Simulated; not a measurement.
# NiS2: from the listed structure to its properties

The task, for NiS2: find the equilibrium cell and see how the gap depends on the functional.

Method: DFT PBE, scalar-relativistic, plane waves, PAW.

## 1. The system as given

It takes space group Pbca (No. 61, orthorhombic). Conventional cell: a = 5.677 Å, b = 5.688 Å, c = 5.698 Å, α = 90.00°, β = 90.00°, γ = 90.00°. Ni (site symmetry -1) has 6 S at 2.40 Å as nearest neighbours. S (site symmetry 1) has 1 S at 2.07 Å and 3 Ni at 2.40 Å as nearest neighbours.

As a file:

```
Ni S
1.0
     5.69833    0.00000    0.00000
     0.00000    5.67707    0.00000
    -0.00011    0.00000    5.68771
Ni S
4 8
Direct
  0.50000 0.50000 0.50000
  0.50000 0.00000 0.00000
  0.00000 0.00000 0.50000
  0.00000 0.50000 0.00000
  0.60615 0.60389 0.10495
  0.39385 0.10389 0.39505
  0.89367 0.10403 0.10527
  0.10633 0.60403 0.39473
  0.39385 0.39611 0.89505
  0.60615 0.89611 0.60495
  0.10633 0.89597 0.89473
  0.89367 0.39597 0.60527
```

Source of the structure: the Materials Project (structure only).

## 2. Probe: one point at the start

input.yaml

```yaml
crystal:
  lattice:
    - [5.6983257211, 0.0, 0.0]
    - [0.0, 5.6770715229, 0.0]
    - [-0.0001145819, 0.0, 5.6877146896]
  atoms:
    - { symbol: Ni, position: [0.5, 0.5, 0.5], spin: 2.0 }
    - { symbol: Ni, position: [0.5, 0.0, 0.0], spin: 2.0 }
    - { symbol: Ni, position: [0.0, 0.0, 0.5], spin: -2.0 }
    - { symbol: Ni, position: [0.0, 0.5, 0.0], spin: -2.0 }
    - { symbol: S, position: [0.60615423, 0.60389081, 0.10495136] }
    - { symbol: S, position: [0.39384577, 0.10389081, 0.39504864] }
    - { symbol: S, position: [0.89366865, 0.10402853, 0.10526643] }
    - { symbol: S, position: [0.10633135, 0.60402853, 0.39473357] }
    - { symbol: S, position: [0.39384577, 0.39610919, 0.89504864] }
    - { symbol: S, position: [0.60615423, 0.89610919, 0.60495136] }
    - { symbol: S, position: [0.10633135, 0.89597147, 0.89473357] }
    - { symbol: S, position: [0.89366865, 0.39597147, 0.60526643] }
basis:
  ecutwfc: 420
kpoints:
  mp_grid: { grid: [4, 4, 4] }
hamiltonian:
  xc: pbe
scf:
  occupations: { method: gaussian, width: 0.1 }
  lower_state_search: "off"
output:
  forces: true
  stress: true
  eigenvalues: true
  populations: true
magnetization:
  spin_polarized: true
```

The run is started by

```
dft run input.yaml --threads 8 --pin off --max-ram 22528MiB --backend cpu --events-out ev --progress --plain --runs-dir out
```

Output (excerpt; [...] marks lines left out):

```text
[...]
SCF converged after 16 iterations
Magnetization: -0.0041 μB (59.9980 up, 60.0020 down)
Absolute magnetization: 3.5364 μB (∫|ρ↑−ρ↓|, with the PAW one-centre terms)
Spin contamination: 1.5278 ħ² per cell (⟨S²⟩ above its minimum at these occupations)
[...]
Free energy (F): -30578.327127 eV
[...]
E sigma→0 (E₀):  -30578.311773 eV
Entropy (-TS):   -0.030709 eV (-2.559 meV/atom)
Fermi energy:    10.820558 eV
[...]
--- Forces (eV/Å), atoms counted from 1 ---
  atom   1  Ni     0.00000000     0.00000000     0.00000000
  atom   2  Ni     0.00000000     0.00000000     0.00000000
  atom   3  Ni     0.00000000     0.00000000     0.00000000
  atom   4  Ni     0.00000000     0.00000000    -0.00000000
  atom   5  S      0.09527795     0.22387308     0.19047831
  atom   6  S     -0.09527795     0.22387308    -0.19047831
  atom   7  S     -0.06957053     0.19804256     0.15908191
  atom   8  S      0.06957053     0.19804256    -0.15908191
[...]
--- Stress (GPa, compression-positive) ---
       -1.282805       0.000000       0.038205
        0.000000      -2.006396       0.000000
        0.038199       0.000000      -2.343888
  P = ⅓ Tr σ = -1.8777 GPa (-18.777 kbar)
--- Band table (eV; the first three rows and the last of 60) ---
[...]
--- Löwdin populations: 12 sites ---
  site symbol       q [e]    m [muB]
     0     Ni     17.3595     0.6653
     1     Ni     17.3595     0.6653
     2     Ni     17.3591    -0.6662
     3     Ni     17.3591    -0.6662
     4      S      6.1646     0.0478
     5      S      6.1646     0.0478
     6      S      6.1657    -0.0484
     7      S      6.1657    -0.0484
     8      S      6.1646     0.0478
     9      S      6.1646     0.0478
    10      S      6.1657    -0.0484
    11      S      6.1657    -0.0484
  spilling = 0.010344 (of n_electrons = 120.000000)
```

Run time: 14 s. Hardware: 8 threads of an x86-64 CPU, shared host; peak memory 1.4 GiB.

Site by site:

| atom | moment in the atom's sphere (μB) | Löwdin electrons |
| --- | --- | --- |
| Ni1 | 0.70 | 17.36 |
| Ni2 | 0.70 | 17.36 |
| Ni3 | -0.70 | 17.36 |
| Ni4 | -0.70 | 17.36 |
| S5 | 0.02 | 6.16 |
| S6 | 0.02 | 6.16 |
| S7 | -0.02 | 6.17 |
| S8 | -0.02 | 6.17 |
| S9 | 0.02 | 6.16 |
| S10 | 0.02 | 6.16 |
| S11 | -0.02 | 6.17 |
| S12 | -0.02 | 6.17 |

The Löwdin counts miss 1.24 of the 120 electrons, which the atomic orbitals do not span, so they are no charges.

From the probe: pressure -1.9 GPa, largest force 0.31 eV/Å, gap on this mesh none (metal). The gap decides the next run's mesh: 6×6×6 points.

## 3. The relaxation

input.yaml, as its differences from that of step 2:

```diff
@@ -6,6 +6,6 @@
   atoms:
-    - { symbol: Ni, position: [0.5, 0.5, 0.5], spin: 2.0 }
-    - { symbol: Ni, position: [0.5, 0.0, 0.0], spin: 2.0 }
-    - { symbol: Ni, position: [0.0, 0.0, 0.5], spin: -2.0 }
-    - { symbol: Ni, position: [0.0, 0.5, 0.0], spin: -2.0 }
+    - { symbol: Ni, position: [0.5, 0.5, 0.5], spin: 0.77 }
+    - { symbol: Ni, position: [0.5, 0.0, 0.0], spin: 0.77 }
+    - { symbol: Ni, position: [0.0, 0.0, 0.5], spin: -0.77 }
+    - { symbol: Ni, position: [0.0, 0.5, 0.0], spin: -0.77 }
     - { symbol: S, position: [0.60615423, 0.60389081, 0.10495136] }
@@ -21,3 +21,3 @@
 kpoints:
-  mp_grid: { grid: [4, 4, 4] }
+  mp_grid: { grid: [6, 6, 6] }
 hamiltonian:
@@ -26,3 +26,2 @@
   occupations: { method: gaussian, width: 0.1 }
-  lower_state_search: "off"
 output:
@@ -34 +33,6 @@
   spin_polarized: true
+relax:
+  adjacent_minimum: "off"
+  f_tol: 0.005
+  max_steps: 80
+  cell: { stress_tol: 0.05 }
```

The run is started by

```
dft run input.yaml --threads 8 --pin off --max-ram 22528MiB --backend cpu --events-out ev --progress --plain --runs-dir out
```

Output:

```text
Warning: RAYON_NUM_THREADS=8 ignored (pool sized by the plan → 8); use --threads N
Engine: dft, x86_64-unknown-linux-gnu
Pseudopotentials: kind: paw
Pseudopotential: Ni, paw, valence charge 18, recommended cutoff 420 eV (normal), Ni.paw
Pseudopotential: S, paw, valence charge 6, recommended cutoff 420 eV (normal), S.paw
Functional definition: PBE
  parameter kappa = 0.804
  parameter beta = 0.06672455060314922
  exchange = pbe_x(kappa = kappa, mu = beta*pi^2/3)
  correlation = pbe_c(beta = beta)
Crystal: 12 atoms, lattice volume = 183.996 Å³
Basis set: ecut = 420 eV, 3695 PW (Γ), exchange–correlation on 80×80×80 points (8 copies of the dense FFT grid, shifted against one another)
Bands: 74, of which v1, the nominal top of the filled ones, is band 60 counted from 1 (59 counted from 0)
Symmetry: 4 space group operations
Space group: P21/c (ITA 14), of the structure as read, at distance tolerance 5.7e-5 Å
Magnetic group: BNS 14.75 (UNI 82), of the structure as read, at distance tolerance 5.7e-5 Å
k-points: 80 of 216
Non-local potential: Ni, projectors of the file, l = 0: 3, l = 1: 2, l = 2: 3, l = 3: 1
Non-local potential: S, projectors of the file, l = 0: 2, l = 1: 2, l = 2: 2
PAW form: soft (Blöchl's): semilocal exchange-correlation on the pseudo side does not see the compensation charge
PAW one-centre angular grid: Ni, 590 points (default); XC on 64 Gauss nodes
PAW one-centre angular grid: S, 110 points (default); XC on 64 Gauss nodes
Initial density: superposition of atomic densities (chi_scale 0.1, normalization cell, long waves kept (reshape's long-wave potential 0.00 eV rms))
Starting moments: Σ|m| = 3.08 μB on 4 of 12 sites
Starting magnetic order: compensated ferrimagnet; no operation exchanges its spin sublattices
Initial wavefunctions: pseudopotential atomic-orbital guess
Functional: x = pbe(κ = 0.804, μ = 0.2195149727645171), c = pbe(β = 0.06672455060314922)
SCF iter   1: F=—  HF=-30571.386342 eV  |F-HF|=—  |Δ(HF+E_count)|=         —  Δρ=3.90e-2 (↑3.90e-2 ↓3.90e-2)  dr2=9.30e0  dr2_m=2.74e-1  M=-0.001 μB ∫|m|=3.414 μB  β_m=0.30  ethr=3.10e-3  ⟨swp⟩=5.8  Hψ=43740  notcnv=0  defer=318
Mixer restart at iter 1: flushing history
preconditioner: auto → Kerker (q_TF=auto, 2.541 Å⁻¹)  [metal: Δε(μ)=0.005 eV  Ē_g=8.223 eV  σ=0.100 eV  W_gap=0.03  n_scr=56 (ndim 8)  ℏωp=25.7 eV  f_vac=0.000  D(μ)=7.36/eV (n_scr^D=56)]
spin=Collinear: Kerker preconditioning applied to the charge; magnetization (m = ρ↑ − ρ↓) channel mixes plain (no charge-response kernel on spin).
SCF iter   2: F=—  HF=-30575.510830 eV  |F-HF|=—  |Δ(HF+E_count)|=    4.12e0  Δρ=2.33e-2 (↑2.33e-2 ↓2.33e-2)  dr2=3.46e0  dr2_m=1.65e-1  M=-0.001 μB ∫|m|=3.528 μB  β_m=0.47  ethr=3.10e-3  ⟨swp⟩=2.0  Hψ=18480  notcnv=0  defer=968
SCF iter   3: F=—  HF=-30578.095360 eV  |F-HF|=—  |Δ(HF+E_count)|=    2.58e0  Δρ=1.87e-2 (↑1.87e-2 ↓1.87e-2)  dr2=3.18e0  dr2_m=1.50e-2  M=-0.002 μB ∫|m|=3.475 μB  β_m=0.47  ethr=2.89e-3  ⟨swp⟩=2.0  Hψ=12952  notcnv=0  defer=968
SCF iter   4: F=—  HF=-30578.044675 eV  |F-HF|=—  |Δ(HF+E_count)|=   5.07e-2  Δρ=7.00e-3 (↑7.00e-3 ↓6.98e-3)  dr2=1.40e-1  dr2_m=1.86e-2  M=-0.002 μB ∫|m|=3.573 μB  β_m=0.74  ethr=2.65e-3  ⟨swp⟩=2.8  Hψ=18261  notcnv=0  defer=960
SCF iter   5: F=—  HF=-30578.315941 eV  |F-HF|=—  |Δ(HF+E_count)|=         —  Δρ=4.60e-3 (↑4.60e-3 ↓4.47e-3)  dr2=6.53e-2  dr2_m=8.59e-3  M=-0.003 μB ∫|m|=3.685 μB  β_m=0.74  ethr=1.17e-4  ⟨swp⟩=2.8  Hψ=23694  notcnv=0  defer=960
Mixer restart at iter 5: flushing history
SCF iter   6: F=—  HF=-30578.352064 eV  |F-HF|=—  |Δ(HF+E_count)|=   3.61e-2  Δρ=3.41e-3 (↑3.41e-3 ↓3.38e-3)  dr2=5.32e-2  dr2_m=3.75e-4  M=-0.000 μB ∫|m|=3.674 μB  β_m=0.61  ethr=5.44e-5  ⟨swp⟩=2.0  Hψ=22096  notcnv=0  defer=960
SCF iter   7: F=—  HF=-30578.333781 eV  |F-HF|=—  |Δ(HF+E_count)|=   1.83e-2  Δρ=3.45e-3 (↑3.45e-3 ↓3.24e-3)  dr2=2.73e-2  dr2_m=9.20e-3  M=-0.004 μB ∫|m|=3.789 μB  β_m=0.37  ethr=4.44e-5  ⟨swp⟩=2.0  Hψ=22089  notcnv=0  defer=960
SCF iter   8: F=—  HF=-30578.334072 eV  |F-HF|=—  |Δ(HF+E_count)|=   2.91e-4  Δρ=1.70e-3 (↑1.54e-3 ↓1.70e-3)  dr2=5.28e-3  dr2_m=2.58e-3  M=-0.001 μB ∫|m|=3.807 μB  β_m=0.70  ethr=2.27e-5  ⟨swp⟩=1.4  Hψ=13940  notcnv=0  defer=960
SCF iter   9: F=—  HF=-30578.335991 eV  |F-HF|=—  |Δ(HF+E_count)|=   1.92e-3  Δρ=8.61e-4 (↑8.61e-4 ↓5.13e-4)  dr2=2.29e-3  dr2_m=8.31e-5  M=-0.007 μB ∫|m|=3.859 μB  β_m=0.49  ethr=4.40e-6  ⟨swp⟩=2.4  Hψ=20764  notcnv=0  defer=960
SCF iter  10: F=—  HF=-30578.335906 eV  |F-HF|=—  |Δ(HF+E_count)|=   8.48e-5  Δρ=1.10e-4 (↑1.10e-4 ↓1.04e-4)  dr2=9.48e-5  dr2_m=3.93e-6  M=-0.003 μB ∫|m|=3.878 μB  β_m=0.63  ethr=1.91e-6  ⟨swp⟩=2.0  Hψ=14856  notcnv=0  defer=960
SCF iter  11: F=—  HF=-30578.335929 eV  |F-HF|=—  |Δ(HF+E_count)|=   2.27e-5  Δρ=3.48e-5 (↑3.48e-5 ↓2.49e-5)  dr2=3.60e-6  dr2_m=9.00e-7  M=-0.002 μB ∫|m|=3.889 μB  β_m=0.71  ethr=7.90e-8  ⟨swp⟩=2.2  Hψ=17985  notcnv=0  defer=960
SCF iter  12: F=—  HF=-30578.335932 eV  |F-HF|=—  |Δ(HF+E_count)|=   3.29e-6  Δρ=2.93e-5 (↑9.18e-6 ↓2.93e-5)  dr2=1.77e-6  dr2_m=2.29e-7  M=-0.002 μB ∫|m|=3.893 μB  β_m=0.85  ethr=3.00e-9  ⟨swp⟩=2.0  Hψ=18947  notcnv=0  defer=960
SCF iter  13: F=—  HF=-30578.335933 eV  |F-HF|=—  |Δ(HF+E_count)|=   2.52e-7  Δρ=1.06e-5 (↑3.09e-6 ↓1.06e-5)  dr2=1.39e-7  dr2_m=6.78e-8  M=-0.002 μB ∫|m|=3.893 μB  β_m=0.83  ethr=1.48e-9  ⟨swp⟩=2.0  Hψ=14020  notcnv=0  defer=960
SCF iter  14: F=—  HF=-30578.335933 eV  |F-HF|=—  |Δ(HF+E_count)|=  5.02e-10  Δρ=3.58e-6 (↑3.58e-6 ↓3.31e-6)  dr2=3.99e-8  dr2_m=7.24e-9  M=-0.002 μB ∫|m|=3.893 μB  β_m=0.91  ethr=1.16e-10  ⟨swp⟩=2.3  Hψ=19037  notcnv=0  defer=960
SCF iter  15: F=—  HF=-30578.335933 eV  |F-HF|=—  |Δ(HF+E_count)|=   1.02e-8  Δρ=4.35e-6 (↑4.35e-6 ↓1.96e-6)  dr2=4.71e-8  dr2_m=5.65e-9  M=-0.002 μB ∫|m|=3.894 μB  β_m=0.96  ethr=3.33e-11  ⟨swp⟩=1.5  Hψ=12036  notcnv=0  defer=960
SCF iter  16: F=-30578.335933 eV  HF=-30578.335933 eV  |F-HF|=5.90e-8  |Δ(HF+E_count)|=   4.92e-9  Δρ=4.71e-6 (↑4.71e-6 ↓1.86e-6)  dr2=5.79e-8  dr2_m=4.27e-9  M=-0.002 μB ∫|m|=3.894 μB  ethr=3.33e-11  ⟨swp⟩=9.2  Hψ=49940  notcnv=0
SCF 1 converged in 16 iterations: F = -30578.335933 eV  dr2 = 5.79e-8
relax step   1: F+E_penalty+E_count = -30578.33593259 eV  Δ(F+E_penalty+E_count) = +0.000e0 eV  max|allowed force component| = 2.416e-1 eV/Å  Δτ_max = 0.0000 Å  P = -1.674 GPa  Ω = 183.996 Å³  (16 SCF iters, dr2 threshold 1.00e-7 eV, accepted)
[... 18 lines left out ...]
relax step   2: F+E_penalty+E_count = -30578.37633848 eV  Δ(F+E_penalty+E_count) = -4.041e-2 eV  max|allowed force component| = 1.256e-1 eV/Å  Δτ_max = 0.0123 Å  P = -0.803 GPa  Ω = 181.553 Å³  energy of the carried Pulay correction = +3.648e-4 eV  (9 SCF iters, dr2 threshold 1.20e-6 eV, accepted)
[... 15 lines left out ...]
relax step   3: F+E_penalty+E_count = -30578.39335610 eV  Δ(F+E_penalty+E_count) = -1.702e-2 eV  max|allowed force component| = 2.313e-2 eV/Å  Δτ_max = 0.0128 Å  P = -0.199 GPa  Ω = 179.681 Å³  energy of the carried Pulay correction = +6.474e-4 eV  (9 SCF iters, dr2 threshold 1.20e-6 eV, accepted)
[... 16 lines left out ...]
relax step   4: F+E_penalty+E_count = -30578.39406819 eV  Δ(F+E_penalty+E_count) = -7.121e-4 eV  max|allowed force component| = 9.633e-3 eV/Å  Δτ_max = 0.0025 Å  P = +0.058 GPa  Ω = 179.213 Å³  energy of the carried Pulay correction = +7.186e-4 eV  (10 SCF iters, dr2 threshold 1.77e-7 eV, accepted)
[... 15 lines left out ...]
relax step   5: F+E_penalty+E_count = -30578.39425564 eV  Δ(F+E_penalty+E_count) = -1.874e-4 eV  max|allowed force component| = 1.252e-3 eV/Å  Δτ_max = 0.0019 Å  P = +0.014 GPa  Ω = 179.324 Å³  energy of the carried Pulay correction = +7.017e-4 eV  (9 SCF iters, dr2 threshold 5.24e-8 eV, accepted)
[... 18 lines left out ...]
relax step   6: F+E_penalty+E_count = -30578.39349317 eV  Δ(F+E_penalty+E_count) = +7.625e-4 eV  max|allowed force component| = 1.221e-3 eV/Å  Δτ_max = 0.0000 Å  P = +0.018 GPa  Ω = 179.324 Å³  stress off target by 3.53e-2 GPa  SCF on the basis re-selected at this cell (its energy is not comparable with the rows above)  (13 SCF iters)
basis re-selected at this cell: Δ(F+E_penalty+E_count) = +7.625e-4 eV, ΔP = +0.004 GPa vs the last step (what re-selecting the basis moved, of the pressure what is left beyond the Pulay correction that the steps carried, after the strain that the cell walked since its last selection, with what the two solves' SCF thresholds leave and, on support functions, any second-order correction that the steps lacked; it is no measure of the basis error at this ecutwfc). This SCF's stress stands 3.53e-2 GPa from its target on what of the cell is left free (relax.cell.stress_tol is 5.00e-2 GPa) and its largest allowed force component is 1.22e-3 eV/Å (relax.f_tol is 5.00e-3 eV/Å): within both
SCF converged after 13 iterations
Magnetization: 0.0001 μB (60.0001 up, 59.9999 down)
Absolute magnetization: 3.5803 μB (∫|ρ↑−ρ↓|, with the PAW one-centre terms)
Spin contamination: 1.5367 ħ² per cell (⟨S²⟩ above its minimum at these occupations)
Per-site moments (μB) at R_I (Å): [(0.7041537187459052, 0.9749122641327659), (0.7041537187459046, 0.9749122641327661), (-0.7041029223681458, 0.974918368325148), (-0.7041029223681458, 0.974918368325148), (0.029115520461055738, 0.8642974497577582), (0.02911552046105571, 0.8642974497577585), (-0.029111747363857857, 0.8642960546396546), (-0.02911174736385786, 0.8642960546396539), (0.02911552046105581, 0.8642974497577582), (0.029115520461055668, 0.8642974497577585), (-0.02911174736385768, 0.8642960546396546), (-0.029111747363857795, 0.8642960546396539)]
Free energy (F): -30578.393493 eV
Harris-Foulkes:  -30578.393493 eV  (|F-HF|=2.18e-11)
Internal energy: -30578.362512 eV  (E = F + TS)
E sigma→0 (E₀):  -30578.378002 eV
Entropy (-TS):   -0.030981 eV (-2.582 meV/atom)
Fermi energy:    11.260554 eV
--- Per-component energies (eV) ---
  E_band       = -1495.871889
  E_kinetic    = 1981.266558
  E_local      = -19706.205944  (includes V_loc(G=0)·N_el)
  E_nonlocal   = 2788.026015
  E_hartree    = 8367.769855
  E_xc         = -1113.459624
  E_vxc        = -1134.126773  (∫ρ·V_xc dr)
  E_paw        = -11332.362443  (= ΣΔE_a)
  E_vpaw       = -2160.373222  (= ΣTr[D̂ρ^β])
  E_aug_tail   = 0.002098  (compensation charges beyond the density's cutoff)
  E_ewald      = -11563.399026
  E_smearing   = -0.030981  (= −TS)
  E_closure    = 0.000000  (closes the sum)
  Σ components = -30578.393493   (vs F -30578.393493, Δ=0.00e0)
--- Forces (eV/Å), atoms counted from 1 ---
  atom   1  Ni     0.00000000     0.00000000    -0.00000000
  atom   2  Ni    -0.00000000     0.00000000    -0.00000000
  atom   3  Ni     0.00000000     0.00000000     0.00000000
  atom   4  Ni    -0.00000000     0.00000000    -0.00000000
  atom   5  S     -0.00122146     0.00053692    -0.00089842
  atom   6  S      0.00122146     0.00053692     0.00089842
  atom   7  S      0.00098743     0.00027365    -0.00082929
  atom   8  S     -0.00098743     0.00027365     0.00082929
  atom   9  S      0.00122146    -0.00053692     0.00089842
  atom  10  S     -0.00122146    -0.00053692    -0.00089842
  atom  11  S     -0.00098743    -0.00027365     0.00082929
  atom  12  S      0.00098743    -0.00027365    -0.00082929
  max |Σ_I F_I| component: 0.00e0 eV/Å
--- Stress (GPa, compression-positive) ---
        0.035309      -0.000000      -0.000211
       -0.000000       0.013649      -0.000000
       -0.000211      -0.000000       0.004301
  P = ⅓ Tr σ = 0.0178 GPa (0.178 kbar)
--- Band table (eV; the first three rows and the last of 160) ---
  k-point 0 ↑: bands = ["-92.8268", "-92.8268", "-91.9422", "-91.9422", "-53.2953", "-53.2952", "-53.2461", "-53.2460", "-53.1234", "-53.1234", "-52.3951", "-52.3949", "-52.3771", "-52.3769", "-52.3111", "-52.3110", "-5.8432", "-4.3572", "-4.3368", "-4.2823", "-1.2593", "-1.2173", "-1.1957", "-0.2279", "4.5638", "4.6292", "4.6351", "4.9586", "4.9829", "5.0022", "5.2222", "5.7626", "5.8143", "5.8153", "5.8473", "5.9124", "6.8240", "6.9449", "7.1143", "7.2752", "7.4065", "7.5950", "7.6415", "7.6851", "8.6262", "8.7233", "8.7963", "8.9296", "9.0674", "9.0844", "9.2006", "9.2442", "9.3061", "9.3325", "9.3762", "9.4528", "10.2926", "10.5252", "10.6779", "12.0395", "12.1951", "12.2562", "12.3573", "12.8586", "12.9979", "13.8191", "13.8452", "13.8730", "16.3970", "17.0004", "17.2280", "17.2474", "17.8935", "17.9597"]
[... 3 lines left out ...]
--- Relaxed structure (5 steps of the walk, 5 accepted, 1 SCFs on fresh bases) ---
  F+E_penalty+E_count = -30578.39349317 eV   max|allowed force component| = 1.221e-3 eV/Å   (the final SCF, on the basis selected at the relaxed cell)
  cell:  # Å, volume = 179.3240 Å³
    - [5.686593993666881, 0.0, 5.7088599218051934e-5]
    - [0.0, 5.611647402330609, 0.0]
    - [-5.7363705751562076e-5, 0.0, 5.619476078387008]
  atoms:
    - { symbol: Ni, position: [0.49999999999999994, 0.4999999999999999, 0.49999999999999994] }
    - { symbol: Ni, position: [0.49999999999999994, -6.445545590500801e-20, 0.0] }
    - { symbol: Ni, position: [-3.3881317890172014e-21, -6.445545590500801e-20, 0.49999999999999994] }
    - { symbol: Ni, position: [-3.17111325194719e-21, 0.4999999999999999, 0.0] }
    - { symbol: S, position: [0.6064684720118079, 0.6074426432298179, 0.1078705835066793] }
    - { symbol: S, position: [0.3935315279881922, 0.10744264322981799, 0.3921294164933207] }
    - { symbol: S, position: [0.8935360680804828, 0.10744908225988282, 0.10786821985792204] }
    - { symbol: S, position: [0.10646393191951714, 0.6074490822598827, 0.3921317801420779] }
    - { symbol: S, position: [0.39353152798819213, 0.3925573567701819, 0.8921294164933204] }
    - { symbol: S, position: [0.6064684720118079, 0.8925573567701817, 0.6078705835066792] }
    - { symbol: S, position: [0.10646393191951713, 0.8925509177401169, 0.8921317801420777] }
    - { symbol: S, position: [0.8935360680804828, 0.3925509177401171, 0.607868219857922] }
--- Löwdin populations: 12 sites ---
  site symbol       q [e]    m [muB]
     0     Ni     17.3576     0.6622
     1     Ni     17.3576     0.6622
     2     Ni     17.3576    -0.6621
     3     Ni     17.3576    -0.6621
     4      S      6.1641     0.0588
     5      S      6.1641     0.0588
     6      S      6.1641    -0.0587
     7      S      6.1641    -0.0587
     8      S      6.1641     0.0588
     9      S      6.1641     0.0588
    10      S      6.1641    -0.0587
    11      S      6.1641    -0.0587
  spilling = 0.010475 (of n_electrons = 120.000000)
```

Run time: 2.4 min. Hardware: 8 threads of an x86-64 CPU, shared host; peak memory 2.1 GiB.

Step by step:

| step | energy from step 1 (eV/cell) | largest force component (eV/Å) | pressure (GPa) | volume (Å³) |
| --- | --- | --- | --- | --- |
| 1 | 0.0000 | 0.2416 | -1.67 | 184.00 |
| 2 | -0.0404 | 0.1256 | -0.80 | 181.55 |
| 3 | -0.0574 | 0.0231 | -0.20 | 179.68 |
| 4 | -0.0581 | 0.0096 | 0.06 | 179.21 |
| 5 | -0.0583 | 0.0013 | 0.01 | 179.32 |
| 6 | -0.0576 | 0.0012 | 0.02 | 179.32 |

Step 1 is the start. Step 6 repeats the geometry before it on a plane-wave basis chosen anew for that cell, so its energy need not be comparable with the rows above.

|  | before | after | change |
| --- | --- | --- | --- |
| a (Å) | 5.698 | 5.687 | -0.2 % |
| b (Å) | 5.677 | 5.612 | -1.2 % |
| c (Å) | 5.688 | 5.619 | -1.2 % |
| volume (Å³/atom) | 15.33 | 14.94 | -2.5 % |
| shortest distance (Å) | 2.069 | 2.095 | +1.3 % |
| space group (0.01 Å) | Pbca | Pbca | same |

By site:

| atom | moment in the atom's sphere (μB) | Löwdin electrons |
| --- | --- | --- |
| Ni1 | 0.70 | 17.36 |
| Ni2 | 0.70 | 17.36 |
| Ni3 | -0.70 | 17.36 |
| Ni4 | -0.70 | 17.36 |
| S5 | 0.03 | 6.16 |
| S6 | 0.03 | 6.16 |
| S7 | -0.03 | 6.16 |
| S8 | -0.03 | 6.16 |
| S9 | 0.03 | 6.16 |
| S10 | 0.03 | 6.16 |
| S11 | -0.03 | 6.16 |
| S12 | -0.03 | 6.16 |

The Löwdin counts miss 1.26 of the 120 electrons, which the atomic orbitals do not span, so they are no charges.

(Continued in part 2 of 2.)
